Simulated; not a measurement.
# LaCl: stress in a strained cell

LaCl is deformed so: zz strain of +1 %. What stress and forces result, by LAPW, PAW and all-electron datasets made for the crystal?

Program: an electronic-structure code. Level of theory: DFT PBEsol, scalar-relativistic. These are calculated values, not measurements.

## (1) Starting point

The structure is trigonal, space group R-3m (No. 166). The conventional cell has a = 4.103 Å, b = 4.103 Å, c = 27.596 Å, α = 90.00°, β = 90.00°, γ = 120.00°. Around La (site symmetry 3m) lie 3 Cl at 2.91 Å. Around Cl (site symmetry 3m) lie 3 La at 2.91 Å.

Structure file:

```
CELL_PARAMETERS angstrom
2.05130 1.18432 9.19867
-2.05130 1.18432 9.19867
0.00000 -2.36864 9.19867
ATOMIC_POSITIONS crystal
La 0.22101 0.22101 0.22101
La 0.77899 0.77899 0.77899
Cl 0.38430 0.38430 0.38430
Cl 0.61570 0.61570 0.61570
```

Atoms are numbered in the order of the input: La1, La2, Cl3, Cl4.

## (2) The deformed structure

Space group R-3m before, R-3m after.

## (3) LAPW, all electrons

Contents of input.yaml:

```yaml
crystal:
  lattice:
    - [2.0513009047, 1.1843191295, 9.2906567]
    - [-2.0513009047, 1.1843191295, 9.2906567]
    - [0.0, -2.368638259, 9.2906567]
  atoms:
    - { symbol: La, position: [0.22101, 0.22101, 0.22101] }
    - { symbol: La, position: [0.77899, 0.77899, 0.77899] }
    - { symbol: Cl, position: [0.3843, 0.3843, 0.3843] }
    - { symbol: Cl, position: [0.6157, 0.6157, 0.6157] }
kpoints:
  mp_grid: { grid: [8, 8, 8] }
  band_path:
    path:
      - [0.0, 0.0, 0.0]
      - [0.5, 0.5, 0.5]
      - [0.8225002171, 0.1774997829, 0.5]
      - [0.5, -0.1774997829, 0.1774997829]
      - [0.5, 0.0, 0.0]
      - [0.0, 0.0, 0.0]
      - [0.3387498915, -0.3387498915, 0.0]
      - [0.6612501085, 0.0, 0.3387498915]
      - [0.5, 0.0, 0.5]
    npoints: 5
scf:
  occupations: { method: fermi_dirac, width: 0.03 }
hamiltonian:
  xc: pbesol
  pseudopotentials: { kind: all_electron, lapw: { basis_error: 0.0005 } }
output:
  forces: true
  stress: true
  eigenvalues: true
```

The run is started by

```sh
> dft run input.yaml --threads 1 --pin off --max-ram 4096MiB --backend cpu --events-out ev --progress --plain --runs-dir out
```

The log of the run (excerpt; [...] marks lines left out):

```text
LAPW: plane waves up to 7.022 Å⁻¹, error target 5.0e-4 eV per atom; small_component_spin mean_spin; Cl in spheres of 1.383 Å, 15 of its electrons in bands, Dirac shells []; La in spheres of 1.538 Å, 29 of its electrons in bands, Dirac shells []
[...]
Pseudopotentials: kind: all_electron
Pseudopotential: La, LAPW, valence charge 29, Koelling and Harmon's equation, gaussian nucleus
Pseudopotential: Cl, LAPW, valence charge 15, Koelling and Harmon's equation, gaussian nucleus
Functional definition: PBEsol
[...]
Crystal: 4 atoms, lattice volume = 135.424 Å³
Basis set: ecut = 187.87231568008997 eV, 807 PW (Γ), FFT grids on a1−a3, a2−a3, a3, exchange–correlation at level 2
Bands: 53, of which v1, the nominal top of the filled ones, is band 44 counted from 1 (43 counted from 0)
Symmetry: 12 space group operations
Space group: R-3m (ITA 166), of the structure as read, at distance tolerance 5.1e-5 Å
k-points: 65 of 512
[...]
SCF iter   1: F=—  HF=-487123.522233 eV  |F-HF|=—  |Δ(HF+E_count)|=         —  Δρ=1.66e-2  dr2=1.86e0  ethr=2.12e-3  ⟨swp⟩=2.0  Hψ=21885  notcnv=0
[...]
the basis was enlarged: its passes take 868.1 KiB over the memory plan, 1 of 1 planned eigensolver slots
[...]
SCF iter  11: F=-487123.073960 eV  HF=-487123.073960 eV  |F-HF|=4.13e-9  |Δ(HF+E_count)|=   3.67e-8  Δρ=4.58e-6  dr2=1.63e-8  ethr=8.34e-11  ⟨swp⟩=3.0  Hψ=10906  notcnv=0
[...]
NSCF: frozen V_eff on 41 k-points
SCF converged after 11 iterations
Free energy (F): -487123.073960 eV
[...]
E sigma→0 (E₀):  -487123.057481 eV
Entropy (-TS):   -0.032958 eV (-8.240 meV/atom)
Fermi energy:    9.434423 eV
[...]
--- Forces (eV/Å), atoms counted from 1 ---
  atom   1  La    -0.00000000    -0.00000000    -0.06875037
  atom   2  La    -0.00000000     0.00000000     0.06875037
  atom   3  Cl     0.00000000     0.00000000     0.20123734
  atom   4  Cl     0.00000000    -0.00000000    -0.20123734
[...]
--- Stress (GPa, compression-positive) ---
       -2.081788       0.000000       0.000000
        0.000000      -2.081788      -0.000000
        0.000000      -0.000000      -1.392323
  P = ⅓ Tr σ = -1.8520 GPa (-18.520 kbar)
--- Band table (eV; the first three rows and the last of 65) ---
[...]
```

Wall time 97 s (1 thread of Arm Neoverse V2, shared host); peak memory 0.66 GiB.

Read from it: pressure -1.85 GPa; no gap; largest force 0.201 eV/Å.

## (4) Frozen-core PAW

Contents of input.yaml:

```yaml
crystal:
  lattice:
    - [2.0513009047, 1.1843191295, 9.2906567]
    - [-2.0513009047, 1.1843191295, 9.2906567]
    - [0.0, -2.368638259, 9.2906567]
  atoms:
    - { symbol: La, position: [0.22101, 0.22101, 0.22101] }
    - { symbol: La, position: [0.77899, 0.77899, 0.77899] }
    - { symbol: Cl, position: [0.3843, 0.3843, 0.3843] }
    - { symbol: Cl, position: [0.6157, 0.6157, 0.6157] }
kpoints:
  mp_grid: { grid: [8, 8, 8] }
scf:
  occupations: { method: fermi_dirac, width: 0.03 }
hamiltonian:
  xc: pbesol
  pseudopotentials: { kind: paw }
output:
  forces: true
  stress: true
  eigenvalues: true
  efg: { contact_densities: true }
  write_density: true
  write_potential: true
  elf: true
  volumetric_format: npy
```

The run is started by

```sh
> dft run input.yaml --threads 1 --pin off --max-ram 4096MiB --backend cpu --events-out ev --progress --plain --runs-dir out
```

The log of the run:

```text
basis.fft_grid_basis auto: the FFT boxes are laid along the combinations [[1, -1, 0], [0, 1, 0], [0, -1, 1]] of the cell's own vectors, 4.103, 9.588 and 4.103 Å long. The dense box has 30×72×30 points. Along the cell's own vectors, as sized, it would have 72×72×72, 5.76 times as many. Of the 12 symmetry operations that the crystal satisfies within crystal.symmetry.tolerance (time reversal apart; of a slab, those that keep its plane) the dense box along the cell's own vectors carries 12, and the one as laid loses 8 of those. basis.fft_grid_basis: typed keeps the cell's own vectors: state it where this run's energies or levels are differenced outside the engine with another run's, or held beside a run that keeps those vectors. Those combinations have planes normal to reciprocal vector 3, as the cell's own vectors have. Each planar average written beside output.write_density, output.write_potential has a row for each plane of the box: 30. The volumetric files lie along those combinations, not along the cell's own vectors: a cube or XSF file states them, and fields.json those of NumPy files.
La: output.efg is read without spin–orbit coupling, which moves field gradients at and beside such atoms by some per cent and up to a factor of two; PAW files take it under magnetization.noncollinear and magnetization.spin_orbit
Engine: dft
Pseudopotentials: kind: paw
Pseudopotential: La, paw, valence charge 11, recommended cutoff 420 eV (normal)
Pseudopotential: Cl, paw, valence charge 7, recommended cutoff 420 eV (normal)
Functional definition: PBEsol
  exchange = pbesol_x
  correlation = pbesol_c
Crystal: 4 atoms, lattice volume = 135.424 Å³
Basis set: ecut = 420 eV, 2617 PW (Γ), FFT grids on a1−a2, a2, −a2+a3, exchange–correlation on 60×144×60 points (8 copies of the dense FFT grid, shifted against one another)
Bands: 22, of which v1, the nominal top of the filled ones, is band 18 counted from 1 (17 counted from 0)
Symmetry: 12 space group operations
Space group: R-3m (ITA 166), of the structure as read, at distance tolerance 5.1e-5 Å
k-points: 65 of 512
Non-local potential: La, projectors of the file, l = 0: 3, l = 1: 2, l = 2: 2, l = 3: 3
Non-local potential: Cl, projectors of the file, l = 0: 2, l = 1: 2, l = 2: 2
PAW form: soft (Blöchl's): semilocal exchange-correlation on the pseudo side does not see the compensation charge
PAW frozen core: La, regenerated for the run's functional, and the local potential with it (the file was generated under x = pbe(κ = 0.804, μ = 0.2195149727645171), c = pbe(β = 0.06672455060314922))
PAW frozen core: Cl, regenerated for the run's functional, and the local potential with it (the file was generated under x = pbe(κ = 0.804, μ = 0.2195149727645171), c = pbe(β = 0.06672455060314922))
PAW one-centre angular grid: La, 590 points (default); XC on 64 Gauss nodes
PAW one-centre angular grid: Cl, 110 points (default); XC on 64 Gauss nodes
Initial density: superposition of atomic densities (neutral atoms: chi_scale 0, normalization atom), corrected by the library's trained network
Initial wavefunctions: pseudopotential atomic-orbital guess
Functional: x = pbesol(κ = 0.804, μ = 0.12345679012345678), c = pbesol(β = 0.046)
SCF iter   1: F=—  HF=-14449.710178 eV  |F-HF|=—  |Δ(HF+E_count)|=         —  Δρ=5.19e-3  dr2=2.16e-2  ethr=1.77e-3  ⟨swp⟩=7.1  Hψ=7275  notcnv=0
preconditioner: auto → LDOS  [metal: Δε(μ)=0.002 eV  Ē_g=11.148 eV  σ=0.030 eV  W_gap=0.02  n_scr=30 (ndim 8)  ℏωp=18.1 eV  f_vac=0.036  D(μ)=11.83/eV (n_scr^D=148)  β→1.0]
SCF iter   2: F=—  HF=-14449.711158 eV  |F-HF|=—  |Δ(HF+E_count)|=   9.81e-4  Δρ=1.44e-3  dr2=3.02e-3  ethr=6.00e-5  ⟨swp⟩=3.6  Hψ=3481  notcnv=0
SCF iter   3: F=—  HF=-14449.711103 eV  |F-HF|=—  |Δ(HF+E_count)|=   5.53e-5  Δρ=7.96e-4  dr2=1.14e-3  ethr=8.39e-6  ⟨swp⟩=3.4  Hψ=2867  notcnv=0  defer=3
SCF iter   4: F=—  HF=-14449.710877 eV  |F-HF|=—  |Δ(HF+E_count)|=   2.26e-4  Δρ=3.30e-4  dr2=1.09e-4  ethr=3.18e-6  ⟨swp⟩=2.3  Hψ=2381  notcnv=0
SCF iter   5: F=—  HF=-14449.710894 eV  |F-HF|=—  |Δ(HF+E_count)|=   1.73e-5  Δρ=1.49e-4  dr2=2.10e-5  ethr=3.04e-7  ⟨swp⟩=2.6  Hψ=2559  notcnv=0
SCF iter   6: F=—  HF=-14449.710896 eV  |F-HF|=—  |Δ(HF+E_count)|=   2.15e-6  Δρ=5.96e-5  dr2=3.99e-6  ethr=5.84e-8  ⟨swp⟩=2.0  Hψ=2002  notcnv=0
SCF iter   7: F=—  HF=-14449.710897 eV  |F-HF|=—  |Δ(HF+E_count)|=   8.87e-7  Δρ=2.23e-5  dr2=9.68e-7  ethr=1.11e-8  ⟨swp⟩=2.0  Hψ=2042  notcnv=0
SCF iter   8: F=—  HF=-14449.710897 eV  |F-HF|=—  |Δ(HF+E_count)|=   2.82e-8  Δρ=6.20e-6  dr2=1.52e-7  ethr=2.69e-9  ⟨swp⟩=2.2  Hψ=2433  notcnv=0
SCF iter   9: F=-14449.710897 eV  HF=-14449.710897 eV  |F-HF|=1.68e-8  |Δ(HF+E_count)|=   3.74e-9  Δρ=2.37e-6  dr2=2.32e-8  ethr=2.78e-10  ⟨swp⟩=14.0  Hψ=11180  notcnv=0
SCF 1 converged in 9 iterations: F = -14449.710897 eV  dr2 = 2.32e-8
SCF converged after 9 iterations
Free energy (F): -14449.710897 eV
Harris-Foulkes:  -14449.710897 eV  (|F-HF|=1.68e-8)
Internal energy: -14449.677915 eV  (E = F + TS)
E sigma→0 (E₀):  -14449.694406 eV
Entropy (-TS):   -0.032982 eV (-8.245 meV/atom)
Fermi energy:    7.570169 eV
--- Per-component energies (eV) ---
  E_band       = -189.435736
  E_kinetic    = 702.099996
  E_local      = -1366.226534  (includes V_loc(G=0)·N_el)
  E_nonlocal   = 252.735578
  E_hartree    = 440.424134
  E_xc         = -485.807885
  E_vxc        = -533.422556  (∫ρ·V_xc dr)
  E_paw        = -11941.573823  (= ΣΔE_a)
  E_vpaw       = -125.470155  (= ΣTr[D̂ρ^β])
  E_aug_tail   = 0.000188  (compensation charges beyond the density's cutoff)
  E_ewald      = -2051.825451
  E_core_change = 0.495883  (= ΣΔE_core)
  E_smearing   = -0.032982  (= −TS)
  E_closure    = 0.000000  (closes the sum)
  Σ components = -14449.710897   (vs F -14449.710897, Δ=0.00e0)
--- Forces (eV/Å), atoms counted from 1 ---
  atom   1  La     0.00000000    -0.00000000    -0.06701228
  atom   2  La     0.00000000     0.00000000     0.06701228
  atom   3  Cl     0.00000000     0.00000000     0.20423381
  atom   4  Cl     0.00000000    -0.00000000    -0.20423381
  max |Σ_I F_I| component: 2.78e-17 eV/Å
--- Stress (GPa, compression-positive) ---
       -2.097574       0.000000       0.000000
        0.000000      -2.097574      -0.000000
        0.000000      -0.000000      -1.409651
  P = ⅓ Tr σ = -1.8683 GPa (-18.683 kbar)
--- PAW observables at the nuclei: V_zz in 10²¹ V/m², potentials from the cell's mean, atoms counted from 1 ---
  atom   1  La V_zz =    -1.533530   η = 0.0000   by run symmetry: allowed
            electrostatic potential = -9871.158399 V   contact ρ = 2244032.653306 e/Å³
  atom   2  La V_zz =    -1.533530   η = 0.0000   by run symmetry: allowed
            electrostatic potential = -9871.158399 V   contact ρ = 2244032.653306 e/Å³
  atom   3  Cl V_zz =    -0.875843   η = 0.0000   by run symmetry: allowed
            electrostatic potential = -1776.388427 V   contact ρ = 24018.147503 e/Å³
  atom   4  Cl V_zz =    -0.875843   η = 0.0000   by run symmetry: allowed
            electrostatic potential = -1776.388427 V   contact ρ = 24018.147503 e/Å³
--- Band table (eV; the first three rows and the last of 65) ---
  k-point 0: bands = ["-25.6805", "-25.6134", "-10.2054", "-9.8671", "-9.1261", "-9.1261", "-9.0416", "-9.0416", "-8.3692", "-8.0007", "1.9219", "2.7871", "2.7871", "2.8533", "2.9529", "2.9529", "6.2091", "7.1695", "8.6698", "8.6943", "8.6943", "8.7879"]
  k-point 1: bands = ["-25.6712", "-25.6086", "-10.1571", "-9.9052", "-9.2295", "-9.1503", "-9.1344", "-9.0556", "-8.2742", "-8.0266", "2.0019", "2.6812", "2.7720", "2.8177", "2.9147", "2.9596", "6.4654", "7.1703", "8.1638", "8.6924", "8.7625", "8.7943"]
  k-point 2: bands = ["-25.6479", "-25.5978", "-10.0744", "-9.9955", "-9.5068", "-9.2059", "-9.1491", "-9.0910", "-8.1861", "-8.0933", "2.0568", "2.4919", "2.6755", "2.7399", "2.9581", "2.9954", "6.8826", "7.2196", "7.6812", "8.5879", "8.7335", "8.8133"]
  k-point 64: bands = ["-25.6805", "-25.6135", "-10.1358", "-9.9631", "-9.1260", "-9.1260", "-9.0417", "-9.0417", "-8.2355", "-8.1083", "1.9818", "2.7389", "2.8139", "2.8139", "2.9248", "2.9248", "6.5057", "7.0428", "8.6744", "8.6744", "8.6749", "8.7937"]
```

Run time: 19 s. Hardware: 1 thread of Arm Neoverse V2, shared host; peak memory 0.54 GiB.

This run gives: pressure -1.87 GPa; no gap; largest force 0.204 eV/Å; Vzz La1 -1.53 (η = 0.00), Cl3 -0.88 (η = 0.00) (10²¹ V/m²).

The fields are shown in the conventional cell of this run's space group, carried over from its grid by interpolation.

Density in a lattice plane of the grid's cell (edges 4.10 and 27.87 Å, at 0.000 of the third edge), which holds La and Cl.

Ten even steps from '0' (0.00 e/Å³) to '9' (1.70 e/Å³):
```
000100
000100
000000
960006
730003
000000
310001
960006
001210
000000
001210
960006
310001
000000
730003
960006
000000
000100
000100
000000
```
Columns run along the first of these edges and rows up along the second, over one cell in 6 and 20 even steps from the bottom left corner. Atoms in the plane (fractional): La at (1.00, 0.22), La at (0.00, 0.78), Cl at (0.00, 0.38), Cl at (1.00, 0.62).

ELF in the same plane.

Ten even steps from ' ' (0.00) to '@' (0.91):
```
    **%%**  
++....--....
**==......==
##%%..--..%%
@@##..--..##
    ++##++  
@@%%..  ..%%
##@@--  --@@
..  ::**::  
@@##::  ::##
..  ::**::  
##@@--  --@@
@@%%..  ..%%
    ++##++  
@@##..--..##
##%%..--..%%
**==......==
++....--....
    **%%**  
            
```
Columns run along the first of these edges and rows up along the second, over one cell in 6 and 20 even steps from the bottom left corner. Atoms in the plane (fractional): La at (1.00, 0.22), La at (0.00, 0.78), Cl at (0.00, 0.38), Cl at (1.00, 0.62).

Both are smooth fields of the valence electrons: close to the nuclei they are not physical.

The highest ELF values outside the cores: 0.91 between the atoms, 2.8 Å from La; 0.90 in the shell around Cl, 0.8 Å from Cl.

(Part 1 of 2 ends here.)
